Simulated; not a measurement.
# MgBe4Cu (F-43m): relaxation of cell and ions, by script

What cell does MgBe4Cu (F-43m) relax to? A script is to give a relaxation of cell and ions; the system is MgBe4Cu (F-43m).

Computed with an electronic-structure code, driven from Python. Level of theory: DFT PBEsol, plane waves, PAW.

**1. The structure**

Symmetry: F-43m, No. 216, cubic system. Conventional cell: a = 6.247 Å, b = 6.247 Å, c = 6.247 Å, α = 90.00°, β = 90.00°, γ = 90.00°. Around Mg (site symmetry -43m) lie 12 Be at 2.59 Å and 4 Cu at 2.71 Å. Be (site symmetry 3m) has 6 Be at 2.18 to 2.23 Å as nearest neighbours. Cu (site symmetry -43m) has 12 Be at 2.59 Å and 4 Mg at 2.71 Å as nearest neighbours.

mgbe4cu.vasp, read by the script:

```text
MgBe4Cu
1.0
   0.00000000    3.12374200    3.12374200
   3.12374200    0.00000000    3.12374200
   3.12374200    3.12374200    0.00000000
Mg Be Cu
1 4 1
Direct
   0.00000000    0.00000000    0.00000000
   0.37644800    0.37644800    0.37644800
   0.87065600    0.37644800    0.37644800
   0.37644800    0.37644800    0.87065600
   0.37644800    0.87065600    0.37644800
   0.75000000    0.75000000    0.75000000
```

**2. The script**

File mgbe4cu_vcrelax.py:

```python
"""Variable-cell relaxation of MgBe4Cu."""

from collections import Counter

import dft as az
from ase import Atoms
from ase.data import atomic_numbers
from ase.io import write
from ase.io import read
import matplotlib.pyplot as plt
import numpy as np
from pymatgen.core import Structure
import spglib

def edges_and_angles(cell):
    cell = np.asarray(cell)
    a, b, c = np.linalg.norm(cell, axis=1)
    cosines = cell[1] @ cell[2] / (b * c), cell[0] @ cell[2] / (a * c), cell[0] @ cell[1] / (a * b)
    return (a, b, c, *np.degrees(np.arccos(cosines)))


def main() -> None:
    atoms = read("mgbe4cu.vasp", format="vasp")
    structure = az.Crystal.from_ase(atoms)

    # only the volume may change
    base = (
        structure.calculation()
        .functional(az.Functional.PBESOL)
        .kpoints(spacing=0.29)
        .occupations(az.OccupationsMethod.METHFESSEL_PAXTON, width=0.15)  # fractional filling near the Fermi level
        .relax(force_tolerance=0.02, max_steps=40, fix_cell=["shape"], stress_tolerance=0.01)
    )
    steps = []


    def follow(event):
        if event["event"] != "relax_step":
            return
        row = event["data"]
        steps.append(row)
        print(f"step {row['step']:3d}  E = {row['lagrangian_ev']:.5f} eV  largest force component = {row['allowed_force_max_ev_ang']:.4f} eV/A  P = {row['pressure_gpa']:.3f} GPa")


    done = base.session().plan(threads=1).execute(on_event=follow)
    summary = done.report

    first, last = steps[0], steps[-1]
    symbols = [site.symbol for site in done.lattice.sites]
    print(f"energy gained {first['lagrangian_ev'] - last['lagrangian_ev']:.4f} eV in {len(steps) - 1} steps")
    for label, vectors in (("before", first["cell_ang"]), ("after", done.lattice.cell_ang)):
        print(label, "a b c (A) {:.4f} {:.4f} {:.4f}  angles {:.2f} {:.2f} {:.2f}".format(*edges_and_angles(vectors)), f" V = {abs(np.linalg.det(vectors)):.3f} A^3")
    print("final stress xx yy zz (GPa, compression positive):", np.round(np.diag(summary["stress_gpa"]), 3) + 0.0)

    relaxed = Atoms(symbols, positions=[site.position_ang for site in done.lattice.sites], cell=done.lattice.cell_ang, pbc=True)
    write("relaxed.vasp", relaxed, format="vasp")

    print("relaxed fractional positions")
    for site in done.lattice.sites:
        print(f"  {site.symbol:2s}", " ".join(f"{v % 1:8.5f}" for v in np.round(site.position_frac, 5)))

    fractions = [site.position_frac for site in done.lattice.sites]
    numbers = [atomic_numbers[s] for s in symbols]
    for tolerance in (1e-3, 1e-2, 1e-1):
        print(f"space group at {tolerance} A:", spglib.get_spacegroup((done.lattice.cell_ang, fractions, numbers), symprec=tolerance))

    fig, (top, bottom) = plt.subplots(2, 1, sharex=True, figsize=(4.5, 4))
    top.plot([s["lagrangian_ev"] - last["lagrangian_ev"] for s in steps], "o-")
    top.set_ylabel("E - E(final) (eV)")
    bottom.semilogy([max(s["allowed_force_max_ev_ang"], 1e-6) for s in steps], "s-")
    bottom.set(xlabel="step", ylabel="largest force (eV/A)")
    fig.tight_layout()
    fig.savefig("relax.png", dpi=100)

    n_atoms = len(summary["lattice"]["sites"])
    print("F =", round(summary["free_energy_ev"], 4), "eV for", n_atoms, "atoms")
    print("E(sigma -> 0) =", round(summary["energy_sigma0_ev"], 4), "eV, TS =", round(summary["entropy_ts_ev"], 5), "eV")
    print("closed by", summary["closed_by"], "after", summary["n_iterations"], "iterations")

    final = Structure(done.lattice.cell_ang, [s.symbol for s in done.lattice.sites], [s.position_frac for s in done.lattice.sites])
    # first shell of each atom, within 15 % of its shortest distance
    shortest = {}
    for site, neighbours in zip(final, final.get_all_neighbors(5.0)):
        for other in neighbours:
            pair = "-".join(sorted((site.specie.symbol, other.specie.symbol)))
            shortest[pair] = min(shortest.get(pair, 9e9), other.nn_distance)
    for pair, distance in sorted(shortest.items(), key=lambda item: item[1]):
        print(f"shortest {pair:6s} {distance:.4f} A")

    print(base.to_yaml())


if __name__ == "__main__":
    main()
```

**3. The run**

Command:

```console
python mgbe4cu_vcrelax.py
```

The program printed:

```text
DeckWarning: basis.ecutwfc = 420 eV, auto-derived from the records' recommended cutoffs: set by Mg (normal level)
step   1  E = -8862.31995 eV  largest force component = 0.0112 eV/A  P = -1.946 GPa
step   2  E = -8862.32640 eV  largest force component = 0.0002 eV/A  P = -0.601 GPa
step   3  E = -8862.32710 eV  largest force component = 0.0002 eV/A  P = 0.017 GPa
step   4  E = -8862.32710 eV  largest force component = 0.0000 eV/A  P = 0.000 GPa
step   5  E = -8862.32685 eV  largest force component = 0.0001 eV/A  P = -0.000 GPa
energy gained 0.0069 eV in 4 steps
before a b c (A) 4.4176 4.4176 4.4176  angles 60.00 60.00 60.00  V = 60.961 A^3
after a b c (A) 4.3906 4.3906 4.3906  angles 60.00 60.00 60.00  V = 59.847 A^3
final stress xx yy zz (GPa, compression positive): [0. 0. 0.]
relaxed fractional positions
  Mg  0.00000  0.00000  0.00000
  Be  0.37633  0.37633  0.37633
  Be  0.87101  0.37633  0.37633
  Be  0.37633  0.37633  0.87101
  Be  0.37633  0.87101  0.37633
  Cu  0.75000  0.75000  0.75000
space group at 0.001 A: F-43m (216)
space group at 0.01 A: F-43m (216)
space group at 0.1 A: F-43m (216)
F = -8862.3269 eV for 6 atoms
E(sigma -> 0) = -8862.3249 eV, TS = 0.00771 eV
closed by deck_thresholds after 6 iterations
shortest Be-Be  2.1719 A
shortest Be-Cu  2.5717 A
shortest Be-Mg  2.5767 A
shortest Cu-Mg  2.6887 A
shortest Mg-Mg  4.3906 A
shortest Cu-Cu  4.3906 A
crystal:
  lattice:
    - [0.0, 3.123742, 3.123742]
    - [3.123742, 0.0, 3.123742]
    - [3.123742, 3.123742, 0.0]
  atoms:
    - { symbol: Mg, position: [0.0, 0.0, 0.0] }
    - { symbol: Be, position: [0.376448, 0.376448, 0.376448] }
    - { symbol: Be, position: [0.870656, 0.376448, 0.376448] }
    - { symbol: Be, position: [0.376448, 0.376448, 0.870656] }
    - { symbol: Be, position: [0.376448, 0.870656, 0.376448] }
    - { symbol: Cu, position: [0.75, 0.75, 0.75] }
kpoints:
  mp_grid:
    kspacing: 0.29
hamiltonian:
  xc: pbesol
scf:
  occupations:
    method: methfessel_paxton
    width: 0.15
relax:
  f_tol: 0.02
  max_steps: 40
  cell:
    stress_tol: 0.01
    fix: [shape]
```

(Warnings from the package without file and line.)

It took 14 s on 1 thread of Arm Neoverse V2, shared host; peak memory 0.52 GiB.

It wrote relaxed.vasp:

```text
Mg Be Cu
 1.0000000000000000
     0.0000000000000000    3.1045944891183521    3.1045944891183521
     3.1045944891183521    0.0000000000000000    3.1045944891183521
     3.1045944891183521    3.1045944891183521    0.0000000000000000
 Mg  Be  Cu
   1   4   1
Cartesian
 -0.0000000000000000  0.0000000000000000  0.0000000000000000
  2.3367102098642083  2.3367102098642083  2.3367102098642083
  2.3367102098642083  3.8724787683724959  3.8724787683724959
  3.8724787683724959  3.8724787683724959  2.3367102098642083
  3.8724787683724959  2.3367102098642083  3.8724787683724959
  4.6568917336775284  4.6568917336775284  4.6568917336775284
```

Lines on the test bed's own set-up are left out of the output.

**4. What the engine kept of the run**

From the engine's report, whether the script printed it or not:

```csv
item,value
SCF cycles in all,30
k-points solved,20
plane waves,1211
bands,25
valence electrons,37
free energy (eV),-8862.32685
Fermi level (eV),10.027
pressure (GPa; positive when compressed),0.00
```

**5. The relaxation, step by step**

Step by step:

```csv
step,E - E(step 1) (eV/cell),largest force component (eV/Å),pressure (GPa),volume (Å³)
1,0.0000,0.0112,-1.95,60.96
2,-0.0065,0.0002,-0.60,60.18
3,-0.0071,0.0002,0.02,59.84
4,-0.0071,0.0000,0.00,59.85
5,-0.0069,0.0001,0.00,59.85
```

Step 1 is the start. Step 5 repeats the geometry before it on a plane-wave basis chosen anew for that cell, so its energy need not be comparable with the rows above.

Lengths and angles in the start's conventional setting:

|  | before | after | change |
| --- | --- | --- | --- |
| a (Å) | 6.247 | 6.209 | -0.6 % |
| b (Å) | 6.247 | 6.209 | -0.6 % |
| c (Å) | 6.247 | 6.209 | -0.6 % |
| volume (Å³/atom) | 10.16 | 9.97 | -1.8 % |
| shortest distance (Å) | 2.183 | 2.172 | -0.5 % |
| space group (0.01 Å) | F-43m | F-43m | same |

The run keeps the 24 symmetry operations of the start, so it could not have lowered the symmetry.

**6. Summary of results**

| quantity | value |
| --- | --- |
| free energy | -8862.3269 eV (-1477.0545 eV/atom) |
| moves of the relaxation | 3 |
| energy gained (ahead of the last change of basis) | 1.2 meV/atom |
| last largest force component | 0.0001 eV/Å |
| relaxed conventional cell | a = 6.209 Å, b = 6.209 Å, c = 6.209 Å, α = 90.00°, β = 90.00°, γ = 90.00° |
| space group at the end | F-43m |

In words: Over 3 moves the cell shrank by 1.8 % in volume, and the space group stayed F-43m. What to keep in mind:
- No spin polarisation was allowed.
- The mesh is modest for a metal, so energies can be off by several to tens of meV an atom and pressures by half a GPa or more; differences at equal mesh fare better.
- Energies along a relaxation are free energies. Rows at an unchanged volume are solved on a plane-wave basis chosen afresh for that cell, so the energy jumps there and such rows are no steps of the walk.
- Edges and angles that the script prints are those of the cell as typed, here a primitive one.
- This cell is a computed structure, which may not be the phase found in nature.
